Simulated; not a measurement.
# Ge₂H₄+ (doublet): trial inputs and their diagnosis

2 inputs are run for Ge₂H₄+ (doublet) as typed; the log has to tell whether the result can be used and what must change.

Program: an electronic-structure code, Gaussian basis. Level of theory: the settings change from run to run. These are calculated values, not measurements.

15 further runs of the same task are left out: 4 that didn't finish, 11 set aside as unsound or not needed.

**1. What is computed**

The geometry is a PBE0/def2-TZVP stationary point (not a proven minimum) of the parent state, kept for this charge and spin. No spin-orbit coupling is included. The filled d shell of Ge may be among the frozen orbitals whatever the setting's name suggests; the logs give the count.

6 atoms, charge 1, spin multiplicity 2.

Atoms are counted from 1 here; the program's logs count them from 0.

Bond lengths: Ge1–Ge2 2.455 Å, Ge1–H3 1.549 Å, Ge1–H4 1.549 Å, Ge2–H5 1.549 Å, Ge2–H6 1.549 Å. Angles: Ge2–Ge1–H3 111.7°, Ge2–Ge1–H4 111.7°, H3–Ge1–H4 107.9°, Ge1–Ge2–H5 111.7°, Ge1–Ge2–H6 111.7°, H5–Ge2–H6 107.9°.

**2. Attempt 1**

File in.yaml:

```yaml
crystal:
  periodic: [false, false, false]
  atoms:
    - {symbol: Ge, position_ang: [0.019165, 0.000000, 1.227623]}
    - {symbol: Ge, position_ang: [0.019165, 0.000000, -1.227623]}
    - {symbol: H, position_ang: [-0.690593, 1.252282, 1.800430]}
    - {symbol: H, position_ang: [-0.690593, -1.252282, 1.800430]}
    - {symbol: H, position_ang: [-0.690593, 1.252282, -1.800430]}
    - {symbol: H, position_ang: [-0.690593, -1.252282, -1.800430]}
basis:
  gaussian: {orbitals: STO-3G, point_charges: [{charge: -0.50, position_ang: [2.799, -0.459, -0.958]}]}
total_charge: 1
magnetization: {spin_polarized: false, initial_magnetization: 1}
correlation: {method: ccsdt_q_b, electrons: valence}
accuracy: high
output: {forces: true}
```

Started as:

```sh
> dft run in.yaml --threads 1 --pin off --events-out ev --progress --plain --max-ram 2393MiB
```

The program printed:

```text
Functional definition: HF
  name "HF"
  cite "Fock, Z. Phys. 61, 126 (1930) doi:10.1007/BF01340294"
  parent pbe
  exchange = exact_x
  correlation = 0
555 factors; integrals over basis functions are off by at most 8.5e-9 eV
mean field evaluation 1: about -111720.1764 eV, gradient 9.4e0 eV
mean field evaluation 2: about -111720.1861 eV, gradient 9.4e0 eV
mean field evaluation 4: about -111720.8313 eV, gradient 1.9e0 eV
mean field evaluation 8: about -111720.9357 eV, gradient 1.7e-1 eV
mean field evaluation 16: about -111720.1763 eV, gradient 9.4e0 eV
mean field evaluation 32: about -111720.4886 eV, gradient 2.7e-1 eV
mean field evaluation 64: about -111720.4824 eV, gradient 3.6e-1 eV
mean field -111720.93783811 eV, -4105.6687383789 hartree, gradient 3.2e-8 eV, S^2 0.750000; 1 other end points of the search recorded, 0 dependent functions left out
mean field evaluation 96: about -111720.9724 eV, gradient 6.9e-1 eV
18 core orbitals not correlated: weight in the atoms' cores, before any rotation towards them, 1.000 or more for the frozen orbitals, at most 0.000 for the correlated occupied ones
reference -111720.93783811 eV, -4105.6687383789 hartree; 16, 15 occupied and 6, 7 virtual orbitals, 555 factors
Error: the run needs more than the 2.33 GiB of memory given, because the steps of its equations don't fit beside its arrays
refused for memory
```

Run time: 32 s. Hardware: 1 thread of Arm Neoverse V2, shared host; peak memory 1.1 GiB.

**Diagnosis.** The program refused it for memory. The method needs more than --max-ram allows. 

**3. Attempt 2**

File in.yaml:

```yaml
crystal:
  periodic: [false, false, false]
  atoms:
    - {symbol: Ge, position_ang: [0.019165, 0.000000, 1.227623]}
    - {symbol: Ge, position_ang: [0.019165, 0.000000, -1.227623]}
    - {symbol: H, position_ang: [-0.690593, 1.252282, 1.800430]}
    - {symbol: H, position_ang: [-0.690593, -1.252282, 1.800430]}
    - {symbol: H, position_ang: [-0.690593, 1.252282, -1.800430]}
    - {symbol: H, position_ang: [-0.690593, -1.252282, -1.800430]}
basis:
  gaussian: {orbitals: STO-3G}
total_charge: 1
magnetization: {spin_polarized: false, initial_magnetization: 1}
correlation: {method: fic_mrcisd_q, electrons: valence, active_space: {window: {electrons: 3, orbitals: 3}, states: [{multiplicity: 2, weights: [1, 1]}], root: 2}}
```

Launched as before.

The program printed:

```text
Error: the active space averages no state 2, counted from zero
```

Run time: 0.03 s. Hardware: 1 thread of Arm Neoverse V2, shared host.

Diagnosis: The run was refused. The root asked for lies beyond the states averaged. Cure: average more states or name a lower root.

**4. How the runs ended**

| attempt | level | ended | cause | time |
| --- | --- | --- | --- | --- |
| 1 | CCSDT(Q)/B on ROHF/STO-3G | out of memory | the method needs more than --max-ram allows | 32 s |
| 2 | MRCISD+Q(3,3)/STO-3G | refused | the root asked for lies beyond the states averaged | 0.03 s |

1 out of memory, 1 refused.
